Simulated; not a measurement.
# TlSn: a two-dimensional strain map

This session takes TlSn and sets out to strain the cell in the xy plane and along z independently.

Computed with an electronic-structure code (DFT r2SCAN, scalar-relativistic, plane waves, PAW, unless a step's input says otherwise).

### 1 The structure to begin with

Symmetry: P4/mmm, No. 123, tetragonal system. The conventional cell has a = 3.615 Å, b = 3.615 Å, c = 4.375 Å, α = 90.00°, β = 90.00°, γ = 90.00°. Tl (site symmetry 4/mmm) has 8 Sn at 3.36 Å and 4 Tl at 3.61 Å in its first shell of neighbours. Sn (site symmetry 4/mmm) has 8 Tl at 3.36 Å and 4 Sn at 3.61 Å in its first shell of neighbours.

As a file:

```
CELL_PARAMETERS angstrom
3.61473 0.00000 0.00000
0.00000 3.61473 0.00000
0.00000 0.00000 4.37500
ATOMIC_POSITIONS crystal
Tl 0.00000 0.00000 0.00000
Sn 0.50000 0.50000 0.50000
```

The cell is taken as given, not relaxed at this level.

### 2 The reference cell

The reference gives a free energy of -17496.9066 eV, pressure 0.14 GPa, largest force 0.000 eV/Å and gap on the mesh none (metal). It was computed beforehand with the settings of the runs below.

### 3 Setting up a two-dimensional strain map

The cell is strained by p along both x and y and by q along z, with fractional coordinates fixed.

### 4 p = -0.030, q = -0.030

File input.yaml:

```yaml
crystal:
  lattice:
    - [3.5062879694, 0.0, 0.0]
    - [0.0, 3.5062879694, 0.0]
    - [0.0, 0.0, 4.24375]
  atoms:
    - { symbol: Tl, position: [0.0, 0.0, 0.0] }
    - { symbol: Sn, position: [0.5, 0.5, 0.5] }
basis:
  ecutwfc: 500
kpoints:
  mp_grid: { grid: [14, 14, 12] }
hamiltonian:
  xc: r2scan
scf:
  occupations: { method: gaussian, width: 0.15 }
output:
  forces: true
  stress: true
  eigenvalues: true
```

Run with:

```
> dft run input.yaml --threads 1 --pin off --max-ram 2560MiB --backend cpu --events-out ev --progress --plain --runs-dir out
```

Output, shortened:

```text
Warning: RAYON_NUM_THREADS=1 ignored (pool sized by the plan → 1); use --threads N
[...]
Pseudopotentials: kind: paw
Pseudopotential: Tl, paw, valence charge 13, recommended cutoff 500 eV (meta_gga), Tl.paw
Pseudopotential: Sn, paw, valence charge 14, recommended cutoff 500 eV (meta_gga), Sn.paw
Functional definition: r2SCAN
[...]
Crystal: 2 atoms, lattice volume = 52.173 Å³
Basis set: ecut = 500 eV, 1319 PW (Γ), exchange–correlation on 108×108×128 points (64 copies of the dense FFT grid, shifted against one another)
Bands: 18, of which v1, the nominal top of the filled ones, is band 14 counted from 1 (13 counted from 0)
Symmetry: 16 space group operations
[...]
SCF converged after 7 iterations
Free energy (F): -17496.835176 eV
[...]
E sigma→0 (E₀):  -17496.830490 eV
Entropy (-TS):   -0.009371 eV (-4.686 meV/atom)
Fermi energy:    11.621424 eV
[...]
--- Forces (eV/Å), atoms counted from 1 ---
  atom   1  Tl    -0.00000000     0.00000000     0.00000000
  atom   2  Sn    -0.00000000     0.00000000     0.00000000
[...]
--- Stress (GPa, compression-positive) ---
        4.562023       0.000000       0.000000
        0.000000       4.562023       0.000000
        0.000000       0.000000       5.457496
  P = ⅓ Tr σ = 4.8605 GPa (48.605 kbar)
--- Band table (eV; the first three rows and the last of 252) ---
  k-point 0: bands = ["-10.7863", "-10.7376", "-10.6914", "-10.6914", "-10.6743", "-0.8021", "-0.6475", "-0.3769", "-0.3769", "-0.3085", "-0.0020", "9.0681", "9.5888", "13.3136", "13.3136", "17.4511", "18.1226", "21.5769"]
[...]
```

It took 30 s on 1 thread of Arm Neoverse V1, shared host; peak memory 0.59 GiB.

### 5 Point p = -0.030, q = 0.000

Edit input.yaml of step 4 so:

```diff
@@ -4,3 +4,3 @@
     - [0.0, 3.5062879694, 0.0]
-    - [0.0, 0.0, 4.24375]
+    - [0.0, 0.0, 4.375]
   atoms:
```

Run with:

```
> dft run input.yaml --threads 1 --pin off --max-ram 2560MiB --backend cpu --events-out ev --progress --plain --runs-dir out
```

Output, shortened:

```text
[...]
SCF converged after 7 iterations
Free energy (F): -17496.880318 eV
[...]
E sigma→0 (E₀):  -17496.875831 eV
Entropy (-TS):   -0.008975 eV (-4.487 meV/atom)
Fermi energy:    11.149937 eV
[...]
--- Forces (eV/Å), atoms counted from 1 ---
  atom   1  Tl     0.00000000    -0.00000000     0.00000000
  atom   2  Sn     0.00000000    -0.00000000     0.00000000
[...]
--- Stress (GPa, compression-positive) ---
        2.858614       0.000000       0.000000
        0.000000       2.858614       0.000000
        0.000000       0.000000       3.591031
  P = ⅓ Tr σ = 3.1028 GPa (31.028 kbar)
--- Band table (eV; the first three rows and the last of 252) ---
  k-point 0: bands = ["-11.2388", "-11.1908", "-11.1454", "-11.1454", "-11.1263", "-1.2263", "-1.0629", "-0.8031", "-0.8031", "-0.7328", "-0.2343", "8.1824", "8.9353", "13.0752", "13.0752", "17.1045", "17.7537", "20.8154"]
[...]
```

Wall time 30 s (1 thread of Arm Neoverse V1, shared host); peak memory 0.6 GiB.

### 6 At p = -0.030, q = 0.030

Edit input.yaml of step 5 so:

```diff
@@ -4,3 +4,3 @@
     - [0.0, 3.5062879694, 0.0]
-    - [0.0, 0.0, 4.375]
+    - [0.0, 0.0, 4.50625]
   atoms:
```

Run with:

```
> dft run input.yaml --threads 1 --pin off --max-ram 2560MiB --backend cpu --events-out ev --progress --plain --runs-dir out
```

Output, shortened:

```text
[...]
SCF converged after 7 iterations
Free energy (F): -17496.909134 eV
[...]
E sigma→0 (E₀):  -17496.904181 eV
Entropy (-TS):   -0.009906 eV (-4.953 meV/atom)
Fermi energy:    10.678736 eV
[...]
--- Forces (eV/Å), atoms counted from 1 ---
  atom   1  Tl     0.00000000    -0.00000000     0.00000000
  atom   2  Sn     0.00000000     0.00000000     0.00000000
[...]
--- Stress (GPa, compression-positive) ---
        1.363522       0.000000       0.000000
        0.000000       1.363522       0.000000
        0.000000       0.000000       2.175864
  P = ⅓ Tr σ = 1.6343 GPa (16.343 kbar)
--- Band table (eV; the first three rows and the last of 252) ---
  k-point 0: bands = ["-11.6662", "-11.6212", "-11.5755", "-11.5755", "-11.5534", "-1.6284", "-1.4578", "-1.2055", "-1.2055", "-1.1349", "-0.4528", "7.3492", "8.3472", "12.8507", "12.8507", "16.7914", "17.4091", "20.1184"]
[...]
```

Wall time 33 s (1 thread of Arm Neoverse V1, shared host); peak memory 0.63 GiB.

### 7 At p = 0.000, q = -0.030

Edit input.yaml of step 6 so:

```diff
@@ -2,5 +2,5 @@
   lattice:
-    - [3.5062879694, 0.0, 0.0]
-    - [0.0, 3.5062879694, 0.0]
-    - [0.0, 0.0, 4.50625]
+    - [3.6147298654, 0.0, 0.0]
+    - [0.0, 3.6147298654, 0.0]
+    - [0.0, 0.0, 4.24375]
   atoms:
```

Run with:

```
> dft run input.yaml --threads 1 --pin off --max-ram 2560MiB --backend cpu --events-out ev --progress --plain --runs-dir out
```

Output, shortened:

```text
[...]
SCF converged after 7 iterations
Free energy (F): -17496.889662 eV
[...]
E sigma→0 (E₀):  -17496.884087 eV
Entropy (-TS):   -0.011150 eV (-5.575 meV/atom)
Fermi energy:    10.631542 eV
[...]
--- Forces (eV/Å), atoms counted from 1 ---
  atom   1  Tl     0.00000000    -0.00000000     0.00000000
  atom   2  Sn     0.00000000     0.00000000     0.00000000
[...]
--- Stress (GPa, compression-positive) ---
        1.031948       0.000000       0.000000
        0.000000       1.031948       0.000000
        0.000000       0.000000       2.358646
  P = ⅓ Tr σ = 1.4742 GPa (14.742 kbar)
--- Band table (eV; the first three rows and the last of 252) ---
  k-point 0: bands = ["-11.6733", "-11.6364", "-11.6029", "-11.6029", "-11.5932", "-1.5755", "-1.4531", "-1.2393", "-1.2393", "-1.1917", "-0.4611", "8.0945", "9.1158", "12.1092", "12.1092", "16.2019", "16.8942", "20.1115"]
[...]
```

Run time: 34 s. Hardware: 1 thread of Arm Neoverse V1, shared host; peak memory 0.6 GiB.

### 8 At p = 0.000, q = 0.030

Edit input.yaml of step 7 so:

```diff
@@ -4,3 +4,3 @@
     - [0.0, 3.6147298654, 0.0]
-    - [0.0, 0.0, 4.24375]
+    - [0.0, 0.0, 4.50625]
   atoms:
```

Run with:

```
> dft run input.yaml --threads 1 --pin off --max-ram 2560MiB --backend cpu --events-out ev --progress --plain --runs-dir out
```

Output, shortened:

```text
[...]
SCF converged after 7 iterations
Free energy (F): -17496.908264 eV
[...]
E sigma→0 (E₀):  -17496.903070 eV
Entropy (-TS):   -0.010388 eV (-5.194 meV/atom)
Fermi energy:    9.789052 eV
[...]
--- Forces (eV/Å), atoms counted from 1 ---
  atom   1  Tl     0.00000000    -0.00000000     0.00000000
  atom   2  Sn     0.00000000     0.00000000     0.00000000
[...]
--- Stress (GPa, compression-positive) ---
       -1.254536       0.000000       0.000000
        0.000000      -1.254536       0.000000
        0.000000       0.000000      -0.392128
  P = ⅓ Tr σ = -0.9671 GPa (-9.671 kbar)
--- Band table (eV; the first three rows and the last of 252) ---
  k-point 0: bands = ["-12.5074", "-12.4721", "-12.4400", "-12.4400", "-12.4262", "-2.3672", "-2.2280", "-2.0335", "-2.0335", "-1.9828", "-0.8890", "6.5124", "7.8977", "11.6735", "11.6735", "15.5303", "16.2272", "18.6975"]
[...]
```

It took 36 s on 1 thread of Arm Neoverse V1, shared host; peak memory 0.64 GiB.

### 9 p = 0.030, q = -0.030

Edit input.yaml of step 8 so:

```diff
@@ -2,5 +2,5 @@
   lattice:
-    - [3.6147298654, 0.0, 0.0]
-    - [0.0, 3.6147298654, 0.0]
-    - [0.0, 0.0, 4.50625]
+    - [3.7231717614, 0.0, 0.0]
+    - [0.0, 3.7231717614, 0.0]
+    - [0.0, 0.0, 4.24375]
   atoms:
```

Run with:

```
> dft run input.yaml --threads 1 --pin off --max-ram 2560MiB --backend cpu --events-out ev --progress --plain --runs-dir out
```

Output, shortened:

```text
Warning: RAYON_NUM_THREADS=1 ignored (pool sized by the plan → 1); use --threads N
[...]
[... 4 set-up lines as earlier in the session ...]
[...]
Crystal: 2 atoms, lattice volume = 58.827 Å³
[...]
  atom   2  Sn     0.00000000     0.00000000     0.00000000
[...]
--- Stress (GPa, compression-positive) ---
       -1.319672       0.000000       0.000000
        0.000000      -1.319672       0.000000
        0.000000       0.000000      -0.293238
  P = ⅓ Tr σ = -0.9775 GPa (-9.775 kbar)
--- Band table (eV; the first three rows and the last of 252) ---
  k-point 0: bands = ["-12.4935", "-12.4687", "-12.4434", "-12.4434", "-12.4366", "-2.2986", "-2.2062", "-2.0334", "-2.0334", "-2.0005", "-0.8824", "7.1398", "8.6876", "11.0211", "11.0211", "15.1296", "15.7862", "18.7679"]
[...]
```

Run time: 34 s. Hardware: 1 thread of Arm Neoverse V1, shared host; peak memory 0.65 GiB.

### 10 At p = 0.030, q = 0.000

Edit input.yaml of step 9 so:

```diff
@@ -4,3 +4,3 @@
     - [0.0, 3.7231717614, 0.0]
-    - [0.0, 0.0, 4.24375]
+    - [0.0, 0.0, 4.375]
   atoms:
```

Run with:

```
> dft run input.yaml --threads 1 --pin off --max-ram 2560MiB --backend cpu --events-out ev --progress --plain --runs-dir out
```

Output, shortened:

```text
Warning: RAYON_NUM_THREADS=1 ignored (pool sized by the plan → 1); use --threads N
[...]
[... 4 set-up lines as earlier in the session ...]
[...]
Crystal: 2 atoms, lattice volume = 60.646 Å³
[...]
  atom   2  Sn     0.00000000    -0.00000000     0.00000000
[...]
--- Stress (GPa, compression-positive) ---
       -2.362782       0.000000       0.000000
        0.000000      -2.362782       0.000000
        0.000000       0.000000      -1.174585
  P = ⅓ Tr σ = -1.9667 GPa (-19.667 kbar)
--- Band table (eV; the first three rows and the last of 252) ---
  k-point 0: bands = ["-12.9023", "-12.8750", "-12.8517", "-12.8517", "-12.8447", "-2.6874", "-2.5835", "-2.4231", "-2.4231", "-2.3888", "-1.0920", "6.4002", "8.0564", "10.8097", "10.8097", "14.7629", "15.4622", "18.0506"]
[...]
```

Wall time 36 s (1 thread of Arm Neoverse V1, shared host); peak memory 0.66 GiB.

### 11 At p = 0.030, q = 0.030

Edit input.yaml of step 10 so:

```diff
@@ -4,3 +4,3 @@
     - [0.0, 3.7231717614, 0.0]
-    - [0.0, 0.0, 4.375]
+    - [0.0, 0.0, 4.50625]
   atoms:
```

Run with:

```
> dft run input.yaml --threads 1 --pin off --max-ram 2560MiB --backend cpu --events-out ev --progress --plain --runs-dir out
```

Output, shortened:

```text
[...]
SCF converged after 7 iterations
Free energy (F): -17496.858183 eV
[...]
E sigma→0 (E₀):  -17496.853277 eV
Entropy (-TS):   -0.009813 eV (-4.906 meV/atom)
Fermi energy:    8.969007 eV
[...]
--- Forces (eV/Å), atoms counted from 1 ---
  atom   1  Tl    -0.00000000    -0.00000000     0.00000000
  atom   2  Sn     0.00000000    -0.00000000     0.00000000
[...]
--- Stress (GPa, compression-positive) ---
       -3.125459       0.000000       0.000000
        0.000000      -3.125459       0.000000
        0.000000       0.000000      -2.130807
  P = ⅓ Tr σ = -2.7939 GPa (-27.939 kbar)
--- Band table (eV; the first three rows and the last of 252) ---
  k-point 0: bands = ["-13.2864", "-13.2593", "-13.2366", "-13.2366", "-13.2284", "-3.0574", "-2.9453", "-2.7935", "-2.7935", "-2.7584", "-1.2898", "5.6948", "7.4888", "10.6100", "10.6100", "14.4390", "15.1599", "17.3972"]
[...]
```

Run time: 39 s. Hardware: 1 thread of Arm Neoverse V1, shared host; peak memory 0.68 GiB.

### 12 Point p = -0.030, q = -0.015

Edit input.yaml of step 11 so:

```diff
@@ -2,5 +2,5 @@
   lattice:
-    - [3.7231717614, 0.0, 0.0]
-    - [0.0, 3.7231717614, 0.0]
-    - [0.0, 0.0, 4.50625]
+    - [3.5062879694, 0.0, 0.0]
+    - [0.0, 3.5062879694, 0.0]
+    - [0.0, 0.0, 4.309375]
   atoms:
```

Run with:

```
> dft run input.yaml --threads 1 --pin off --max-ram 2560MiB --backend cpu --events-out ev --progress --plain --runs-dir out
```

Output, shortened:

```text
[...]
SCF converged after 7 iterations
Free energy (F): -17496.860082 eV
[...]
E sigma→0 (E₀):  -17496.855485 eV
Entropy (-TS):   -0.009195 eV (-4.597 meV/atom)
Fermi energy:    11.386752 eV
[...]
--- Forces (eV/Å), atoms counted from 1 ---
  atom   1  Tl     0.00000000     0.00000000     0.00000000
  atom   2  Sn     0.00000000     0.00000000     0.00000000
[...]
--- Stress (GPa, compression-positive) ---
        3.685263       0.000000       0.000000
        0.000000       3.685263       0.000000
        0.000000       0.000000       4.464501
  P = ⅓ Tr σ = 3.9450 GPa (39.450 kbar)
--- Band table (eV; the first three rows and the last of 252) ---
  k-point 0: bands = ["-11.0156", "-10.9674", "-10.9216", "-10.9216", "-10.9034", "-1.0171", "-0.8579", "-0.5931", "-0.5931", "-0.5235", "-0.1200", "8.6185", "9.2536", "13.1926", "13.1926", "17.2729", "17.9350", "21.1872"]
[...]
```

It took 32 s on 1 thread of Arm Neoverse V1, shared host; peak memory 0.59 GiB.

### 13 p = -0.030, q = 0.015

Edit input.yaml of step 12 so:

```diff
@@ -4,3 +4,3 @@
     - [0.0, 3.5062879694, 0.0]
-    - [0.0, 0.0, 4.309375]
+    - [0.0, 0.0, 4.440625]
   atoms:
```

Run with:

```
> dft run input.yaml --threads 1 --pin off --max-ram 2560MiB --backend cpu --events-out ev --progress --plain --runs-dir out
```

Output, shortened:

```text
Warning: RAYON_NUM_THREADS=1 ignored (pool sized by the plan → 1); use --threads N
[...]
[... 4 set-up lines as earlier in the session ...]
[...]
Crystal: 2 atoms, lattice volume = 54.593 Å³
[...]
  atom   2  Sn     0.00000000     0.00000000     0.00000000
[...]
--- Stress (GPa, compression-positive) ---
        2.080596       0.000000       0.000000
        0.000000       2.080596       0.000000
        0.000000       0.000000       2.851343
  P = ⅓ Tr σ = 2.3375 GPa (23.375 kbar)
--- Band table (eV; the first three rows and the last of 252) ---
  k-point 0: bands = ["-11.4557", "-11.4088", "-11.3634", "-11.3634", "-11.3430", "-1.4298", "-1.2627", "-1.0069", "-1.0069", "-0.9363", "-0.3452", "7.7592", "8.6336", "12.9612", "12.9613", "16.9443", "17.5784", "20.4597"]
[...]
```

Run time: 34 s. Hardware: 1 thread of Arm Neoverse V1, shared host; peak memory 0.62 GiB.

### 14 p = -0.015, q = -0.030

Edit input.yaml of step 13 so:

```diff
@@ -2,5 +2,5 @@
   lattice:
-    - [3.5062879694, 0.0, 0.0]
-    - [0.0, 3.5062879694, 0.0]
-    - [0.0, 0.0, 4.440625]
+    - [3.5605089174, 0.0, 0.0]
+    - [0.0, 3.5605089174, 0.0]
+    - [0.0, 0.0, 4.24375]
   atoms:
```

Run with:

```
> dft run input.yaml --threads 1 --pin off --max-ram 2560MiB --backend cpu --events-out ev --progress --plain --runs-dir out
```

Output, shortened:

```text
[...]
SCF converged after 7 iterations
Free energy (F): -17496.871263 eV
[...]
E sigma→0 (E₀):  -17496.866285 eV
Entropy (-TS):   -0.009958 eV (-4.979 meV/atom)
Fermi energy:    11.111272 eV
[...]
--- Forces (eV/Å), atoms counted from 1 ---
  atom   1  Tl     0.00000000    -0.00000000     0.00000000
  atom   2  Sn     0.00000000    -0.00000000     0.00000000
[...]
--- Stress (GPa, compression-positive) ---
        2.608285       0.000000       0.000000
        0.000000       2.608285       0.000000
        0.000000       0.000000       3.850270
  P = ⅓ Tr σ = 3.0223 GPa (30.223 kbar)
--- Band table (eV; the first three rows and the last of 252) ---
  k-point 0: bands = ["-11.2389", "-11.1958", "-11.1566", "-11.1566", "-11.1441", "-1.1955", "-1.0572", "-0.8173", "-0.8173", "-0.7601", "-0.2368", "8.5792", "9.3461", "12.6959", "12.6959", "16.8027", "17.4920", "20.8284"]
[...]
```

It took 31 s on 1 thread of Arm Neoverse V1, shared host; peak memory 0.6 GiB.

### 15 p = -0.015, q = 0.000

Edit input.yaml of step 14 so:

```diff
@@ -4,3 +4,3 @@
     - [0.0, 3.5605089174, 0.0]
-    - [0.0, 0.0, 4.24375]
+    - [0.0, 0.0, 4.375]
   atoms:
```

Run with:

```
> dft run input.yaml --threads 1 --pin off --max-ram 2560MiB --backend cpu --events-out ev --progress --plain --runs-dir out
```

Output, shortened:

```text
[...]
SCF converged after 7 iterations
Free energy (F): -17496.901356 eV
[...]
E sigma→0 (E₀):  -17496.896655 eV
Entropy (-TS):   -0.009401 eV (-4.701 meV/atom)
Fermi energy:    10.671803 eV
[...]
--- Forces (eV/Å), atoms counted from 1 ---
  atom   1  Tl     0.00000000     0.00000000     0.00000000
  atom   2  Sn     0.00000000     0.00000000     0.00000000
[...]
--- Stress (GPa, compression-positive) ---
        1.215842       0.000000       0.000000
        0.000000       1.215842       0.000000
        0.000000       0.000000       2.050761
  P = ⅓ Tr σ = 1.4941 GPa (14.941 kbar)
--- Band table (eV; the first three rows and the last of 252) ---
  k-point 0: bands = ["-11.6788", "-11.6369", "-11.5986", "-11.5986", "-11.5835", "-1.6107", "-1.4635", "-1.2346", "-1.2346", "-1.1752", "-0.4628", "7.7296", "8.6995", "12.4649", "12.4649", "16.4519", "17.1360", "20.0781"]
[...]
```

Run time: 31 s. Hardware: 1 thread of Arm Neoverse V1, shared host; peak memory 0.6 GiB.

### 16 Point p = -0.015, q = 0.030

Edit input.yaml of step 15 so:

```diff
@@ -4,3 +4,3 @@
     - [0.0, 3.5605089174, 0.0]
-    - [0.0, 0.0, 4.375]
+    - [0.0, 0.0, 4.50625]
   atoms:
```

Run with:

```
> dft run input.yaml --threads 1 --pin off --max-ram 2560MiB --backend cpu --events-out ev --progress --plain --runs-dir out
```

Output, shortened:

```text
[...]
SCF converged after 7 iterations
Free energy (F): -17496.915782 eV
[...]
E sigma→0 (E₀):  -17496.910727 eV
Entropy (-TS):   -0.010111 eV (-5.056 meV/atom)
Fermi energy:    10.223078 eV
[...]
--- Forces (eV/Å), atoms counted from 1 ---
  atom   1  Tl     0.00000000     0.00000000     0.00000000
  atom   2  Sn     0.00000000    -0.00000000     0.00000000
[...]
--- Stress (GPa, compression-positive) ---
       -0.078483       0.000000       0.000000
        0.000000      -0.078483       0.000000
        0.000000       0.000000       0.803423
  P = ⅓ Tr σ = 0.2155 GPa (2.155 kbar)
--- Band table (eV; the first three rows and the last of 252) ---
  k-point 0: bands = ["-12.0956", "-12.0552", "-12.0170", "-12.0170", "-11.9998", "-2.0039", "-1.8496", "-1.6283", "-1.6283", "-1.5683", "-0.6758", "6.9285", "8.1168", "12.2469", "12.2469", "16.1384", "16.8025", "19.3922"]
[...]
```

Wall time 33 s (1 thread of Arm Neoverse V1, shared host); peak memory 0.63 GiB.

### 17 At p = 0.000, q = -0.015

Edit input.yaml of step 16 so:

```diff
@@ -2,5 +2,5 @@
   lattice:
-    - [3.5605089174, 0.0, 0.0]
-    - [0.0, 3.5605089174, 0.0]
-    - [0.0, 0.0, 4.50625]
+    - [3.6147298654, 0.0, 0.0]
+    - [0.0, 3.6147298654, 0.0]
+    - [0.0, 0.0, 4.309375]
   atoms:
```

Run with:

```
> dft run input.yaml --threads 1 --pin off --max-ram 2560MiB --backend cpu --events-out ev --progress --plain --runs-dir out
```

Output, shortened:

```text
Warning: RAYON_NUM_THREADS=1 ignored (pool sized by the plan → 1); use --threads N
[...]
[... 4 set-up lines as earlier in the session ...]
[...]
Crystal: 2 atoms, lattice volume = 56.307 Å³
[...]
  atom   2  Sn     0.00000000     0.00000000     0.00000000
[...]
--- Stress (GPa, compression-positive) ---
        0.365656       0.000000       0.000000
        0.000000       0.365656       0.000000
        0.000000       0.000000       1.581573
  P = ⅓ Tr σ = 0.7710 GPa (7.710 kbar)
--- Band table (eV; the first three rows and the last of 252) ---
  k-point 0: bands = ["-11.8913", "-11.8539", "-11.8211", "-11.8211", "-11.8109", "-1.7815", "-1.6538", "-1.4462", "-1.4462", "-1.3975", "-0.5730", "7.6830", "8.7864", "11.9954", "11.9954", "16.0190", "16.7186", "19.7332"]
[...]
```

It took 34 s on 1 thread of Arm Neoverse V1, shared host; peak memory 0.62 GiB.

### 18 p = 0.000, q = 0.015

Edit input.yaml of step 17 so:

```diff
@@ -4,3 +4,3 @@
     - [0.0, 3.6147298654, 0.0]
-    - [0.0, 0.0, 4.309375]
+    - [0.0, 0.0, 4.440625]
   atoms:
```

Run with:

```
> dft run input.yaml --threads 1 --pin off --max-ram 2560MiB --backend cpu --events-out ev --progress --plain --runs-dir out
```

Output, shortened:

```text
[...]
SCF converged after 7 iterations
Free energy (F): -17496.909027 eV
[...]
E sigma→0 (E₀):  -17496.904187 eV
Entropy (-TS):   -0.009679 eV (-4.840 meV/atom)
Fermi energy:    10.000979 eV
[...]
--- Forces (eV/Å), atoms counted from 1 ---
  atom   1  Tl    -0.00000000    -0.00000000     0.00000000
  atom   2  Sn     0.00000000    -0.00000000    -0.00000000
[...]
--- Stress (GPa, compression-positive) ---
       -0.727768       0.000000       0.000000
        0.000000      -0.727768       0.000000
        0.000000       0.000000       0.130578
  P = ⅓ Tr σ = -0.4417 GPa (-4.417 kbar)
--- Band table (eV; the first three rows and the last of 252) ---
  k-point 0: bands = ["-12.3074", "-12.2714", "-12.2392", "-12.2392", "-12.2265", "-2.1773", "-2.0415", "-1.8434", "-1.8434", "-1.7930", "-0.7867", "6.8917", "8.1787", "11.7777", "11.7777", "15.6840", "16.3857", "19.0278"]
[...]
```

It took 38 s on 1 thread of Arm Neoverse V1, shared host; peak memory 0.64 GiB.

(Continued in part 2 of 2.)
